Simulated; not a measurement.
**GeH₂+ (doublet): correlated methods under varied settings at distance Ge1–H2 = 1.681 Å**

What do other methods and options give for GeH₂+ (doublet) at this geometry, and how long do they take?

The runs use an electronic-structure code, Gaussian basis; the settings change from run to run.

20 further runs of the same task are left out: 2 for a known fault of the program, 15 that didn't finish, 3 set aside as unsound or not needed.

### Step 1. The geometry

The geometry derives from a PBE0/def2-TZVP stationary point (not a proven minimum). One bond is set to the value named and the two fragments are kept rigid. No spin-orbit coupling is included. The filled d shell of Ge may be among the frozen orbitals whatever the setting's name suggests; the logs give the count.

3 atoms, charge 1, spin multiplicity 2.

Atoms are counted from 1 here; the program's logs count them from 0.

Bond lengths: Ge1–H2 1.681 Å, Ge1–H3 1.552 Å. Angles: H2–Ge1–H3 120.9°.

As a file:

```xyz
3
GeH2
Ge    0.0000   -0.0215    0.0015
H     0.0000    0.8074   -1.4609
H     0.0000    0.7436    1.3514
```

### Step 2. CCSD(T) on ROHF/aug-cc-pVDZ

Input file in.yaml:

```yaml
crystal:
  periodic: [false, false, false]
  atoms:
    - {symbol: Ge, position_ang: [0.000000, -0.021521, 0.001520]}
    - {symbol: H, position_ang: [0.000000, 0.807395, -1.460896]}
    - {symbol: H, position_ang: [0.000000, 0.743599, 1.351382]}
basis:
  gaussian: {orbitals: aug-cc-pVDZ}
total_charge: 1
magnetization: {spin_polarized: false, initial_magnetization: 1}
correlation: {method: ccsd_t, electrons: outside_noble_gas, diis_vectors: 12}
scf: {lower_state_search: full}
```

The run is started by

```
$ dft run in.yaml --threads 1 --pin off --events-out ev --progress --plain --max-ram 2393MiB
```

Output (excerpt; [...] marks lines left out):

```text
Functional definition: HF
  name "HF"
  cite "Fock, Z. Phys. 61, 126 (1930) doi:10.1007/BF01340294"
  parent pbe
[...]
576 factors; integrals over basis functions are off by at most 7.5e-4 eV
[...]
mean field -56494.80209587 eV, -2076.1456834710 hartree, gradient 2.6e-6 eV, S^2 0.750000; 4 other end points of the search recorded, 0 dependent functions left out
determinant -56494.80209587 eV, -2076.1456834710 hartree, with singles and doubles -56497.14476703 eV, -2076.2317750481 hartree
determinant -56492.52243535 eV, -2076.0619074921 hartree, with singles and doubles -56495.22905188 eV, -2076.1613738148 hartree
14 core orbitals not correlated: weight in the atoms' cores, before any rotation towards them, 1.000 or more for the frozen orbitals, at most 0.000 for the correlated occupied ones
reference -56494.80209587 eV, -2076.1456834710 hartree; 3, 2 occupied and 37, 38 virtual orbitals, 576 factors
second order -1.71185439 eV of doubles, -0.03372780 eV of singles
cycle   1  -2.32506905 eV  change   -9.3e-2 eV  update   1.6e-2
[...]
cycle  10  -2.33658622 eV  change   -2.2e-7 eV  update   3.1e-6
perturbative correction -0.04512140 eV, -0.0016581807 hartree
Total energy: -56497.18380349 eV, -2076.2332096115 hartree
```

It took 7.5 s on 1 thread of AMD EPYC, shared host.

From the report: correlation -2.3817 eV; T1 0.024; largest double amplitude 0.06.

### Step 3. CISD/def2-mTZVP

Edit in.yaml of step 2 so:

```diff
@@ -7,6 +7,6 @@
 basis:
-  gaussian: {orbitals: aug-cc-pVDZ}
+  gaussian: {orbitals: def2-mTZVP}
 total_charge: 1
 magnetization: {spin_polarized: false, initial_magnetization: 1}
-correlation: {method: ccsd_t, electrons: outside_noble_gas, diis_vectors: 12}
+correlation: {active_space: {ras: {orbitals: [7, 1, 25], electrons: 15, max_holes: 2, max_particles: 2}, fixed_orbitals: true}}
 scf: {lower_state_search: full}
```

The command is unchanged.

Output:

```text
Functional definition: HF
  name "HF"
  cite "Fock, Z. Phys. 61, 126 (1930) doi:10.1007/BF01340294"
  parent pbe
  exchange = exact_x
  correlation = 0
412 factors; integrals over basis functions are off by at most 5.5e-4 eV
mean field evaluation 1: about -56495.0282 eV, gradient 7.5e0 eV
mean field evaluation 2: about -56495.0280 eV, gradient 7.5e0 eV
mean field evaluation 4: about -56495.4363 eV, gradient 1.0e0 eV
mean field evaluation 8: about -56495.4457 eV, gradient 1.4e-3 eV
mean field evaluation 16: about -56495.1090 eV, gradient 5.2e0 eV
mean field evaluation 32: about -56495.4457 eV, gradient 3.0e-5 eV
mean field -56495.44567299 eV, -2076.1693344941 hartree, gradient 2.1e-6 eV, S^2 0.750000; 3 other end points of the search recorded, 0 dependent functions left out
reference -56495.44567299 eV, -2076.1693344941 hartree; 17, 16 occupied and 25, 26 virtual orbitals, 412 factors
state -56500.20802430 eV, -2076.3443476765 hartree
Total energy: -56500.20802430 eV, -2076.3443476765 hartree
```

Wall time 9 s (1 thread of AMD EPYC, shared host).

From the report: 41,151 determinants.

### Step 4. CASSCF(3,8)/aug-cc-pVDZ

Input file in.yaml:

```yaml
crystal:
  periodic: [false, false, false]
  atoms:
    - {symbol: Ge, position_ang: [0.000000, -0.021521, 0.001520]}
    - {symbol: H, position_ang: [0.000000, 0.807395, -1.460896]}
    - {symbol: H, position_ang: [0.000000, 0.743599, 1.351382]}
basis:
  gaussian: {orbitals: aug-cc-pVDZ}
total_charge: 1
magnetization: {spin_polarized: false, initial_magnetization: 1}
correlation: {active_space: {window: {electrons: 3, orbitals: 8}}}
scf: {lower_state_search: full}
```

Same command.

Output:

```text
Functional definition: HF
  name "HF"
  cite "Fock, Z. Phys. 61, 126 (1930) doi:10.1007/BF01340294"
  parent pbe
  exchange = exact_x
  correlation = 0
576 factors; integrals over basis functions are off by at most 7.5e-4 eV
mean field evaluation 1: about -56494.3515 eV, gradient 6.8e0 eV
mean field evaluation 2: about -56494.3511 eV, gradient 6.8e0 eV
mean field evaluation 4: about -56494.7961 eV, gradient 5.8e-1 eV
mean field evaluation 8: about -56494.8021 eV, gradient 8.0e-4 eV
mean field evaluation 16: about -56494.5275 eV, gradient 3.6e0 eV
mean field evaluation 32: about -56494.8021 eV, gradient 1.6e-4 eV
mean field -56494.80209587 eV, -2076.1456834710 hartree, gradient 2.6e-6 eV, S^2 0.750000; 3 other end points of the search recorded, 0 dependent functions left out
reference -56494.80209587 eV, -2076.1456834710 hartree; 17, 16 occupied and 37, 38 virtual orbitals, 576 factors
state -56495.84330132 eV, -2076.1839470656 hartree
Total energy: -56495.84330132 eV, -2076.1839470656 hartree
```

Run time: 9 s. Hardware: 1 thread of AMD EPYC, shared host.

From the report: 224 determinants; active occupations 1.95, 0.99, 0.03, 0.02, 0.01, 0.00, 0.00, 0.00.

### Step 5. HF/aug-cc-pVDZ

Edit in.yaml of step 4 so:

```diff
@@ -9,4 +9,5 @@
 total_charge: 1
-magnetization: {spin_polarized: false, initial_magnetization: 1}
-correlation: {active_space: {window: {electrons: 3, orbitals: 8}}}
+magnetization: {spin_polarized: true, initial_magnetization: 1}
+hamiltonian: {xc: hf}
 scf: {lower_state_search: full}
+output: {forces: true, orbitals: {seedname: orbitals}}
```

Same command.

Output (excerpt; [...] marks lines left out):

```text
Functional definition: HF
  name "HF"
  cite "Fock, Z. Phys. 61, 126 (1930) doi:10.1007/BF01340294"
  parent pbe
[...]
576 factors; integrals over basis functions are off by at most 7.5e-4 eV
[...]
mean field -56494.87589073 eV, -2076.1483953820 hartree, gradient 1.5e-5 eV, S^2 0.762332; 3 other end points of the search recorded, 0 dependent functions left out
[...]
reference -56494.87589073 eV, -2076.1483953820 hartree; 17, 16 occupied and 37, 38 virtual orbitals, 576 factors
Total energy: -56494.87589073 eV, -2076.1483953820 hartree
Atom 0 at     0.000000    -0.021521     0.001520 Å, force     0.000000     0.966677    -1.430808 eV/Å
Atom 1 at     0.000000     0.807395    -1.460896 Å, force     0.000000    -0.890367     1.635535 eV/Å
Atom 2 at     0.000000     0.743599     1.351382 Å, force    -0.000000    -0.076309    -0.204727 eV/Å
Dipole moment:     0.000000     0.050622     0.001959 e Å
```

Run time: 6 s. Hardware: 1 thread of AMD EPYC, shared host.

From the report: ⟨S²⟩ of the determinant 0.762 (pure doublet: 0.75).

### Step 6. CCSDT on UHF/aug-cc-pVDZ

Edit in.yaml of step 5 so:

```diff
@@ -10,4 +10,5 @@
 magnetization: {spin_polarized: true, initial_magnetization: 1}
-hamiltonian: {xc: hf}
-scf: {lower_state_search: full}
-output: {forces: true, orbitals: {seedname: orbitals}}
+hamiltonian: {pseudopotentials: {relativity: scalar}}
+correlation: {method: ccsdt, electrons: outside_noble_gas}
+accuracy: high
+output: {forces: true}
```

The command is unchanged.

Output (excerpt; [...] marks lines left out):

```text
Functional definition: HF
  name "HF"
  cite "Fock, Z. Phys. 61, 126 (1930) doi:10.1007/BF01340294"
  parent pbe
[...]
1011 factors; integrals over basis functions are off by at most 4.4e-9 eV
[...]
mean field -56960.58864519 eV, -2093.2630234372 hartree, gradient 2.3e-8 eV, S^2 0.763562; 0 other end points of the search recorded, 0 dependent functions left out
14 core orbitals not correlated: weight in the atoms' cores, before any rotation towards them, 1.000 or more for the frozen orbitals, at most 0.000 for the correlated occupied ones
reference -56960.58864519 eV, -2093.2630234372 hartree; 3, 2 occupied and 37, 38 virtual orbitals, 1011 factors
second order -1.68473383 eV of doubles, -0.00000000 eV of singles
cycle   1  -2.07535468 eV  change   -3.9e-1 eV  update   5.6e-2
[...]
cycle  24  -2.33677735 eV  change  -8.7e-11 eV  update  3.8e-10
[...]
Total energy: -56962.92542254 eV, -2093.3488984207 hartree
Relativity: scalar
Atom 0 at     0.000000    -0.021521     0.001520 Å, force    -0.000000     0.613249    -1.360317 eV/Å
Atom 1 at     0.000000     0.807395    -1.460896 Å, force     0.000000    -0.693328     1.273194 eV/Å
Atom 2 at     0.000000     0.743599     1.351382 Å, force     0.000000     0.080080     0.087123 eV/Å
Dipole moment:     0.000000     0.060355    -0.000232 e Å
```

Run time: 2 min. Hardware: 1 thread of AMD EPYC, shared host; peak memory 0.45 GiB.

From the report: ⟨S²⟩ of the determinant 0.764 (pure doublet: 0.75); correlation -2.3368 eV; T1 0.017; largest double amplitude 0.06.

### Step 7. The runs in one table

Where basis and cores are those of an earlier FCI/aug-cc-pVDZ run (-56497.2007 eV), and the state is the same kind, the miss against it is given.

| level | correlated | functions | energy (eV) | from FCI (meV) | time |
| --- | --- | --- | --- | --- | --- |
| CCSD(T) on ROHF/aug-cc-pVDZ | outside noble gas | 54 | -56497.1838 | 16.9 | 7.5 s |
| CISD/def2-mTZVP | valence | 42 | -56500.2080 |  | 9 s |
| CASSCF(3,8)/aug-cc-pVDZ |  | 54 | -56495.8433 | 1357.4 | 9 s |
| HF/aug-cc-pVDZ |  | 54 | -56494.8759 | 2324.8 | 6 s |
| CCSDT on UHF/aug-cc-pVDZ (relativity set) | outside noble gas | 54 | -56962.9254 |  | 2 min |

### Step 8. What came out

| quantity | value |
| --- | --- |
| runs | 5 |
| quickest | HF/aug-cc-pVDZ, 6 s |
| slowest | CCSDT on UHF/aug-cc-pVDZ (relativity set), 2 min |

What this shows: Total energies in different bases, with other cores or another treatment of relativity can't be set against each other. CCSDT on UHF/aug-cc-pVDZ (relativity set) took 20 times as long as HF/aug-cc-pVDZ; the jobs differ in more than the method. Hartree-Fock, CASSCF and CASCI lack dynamic correlation by design.
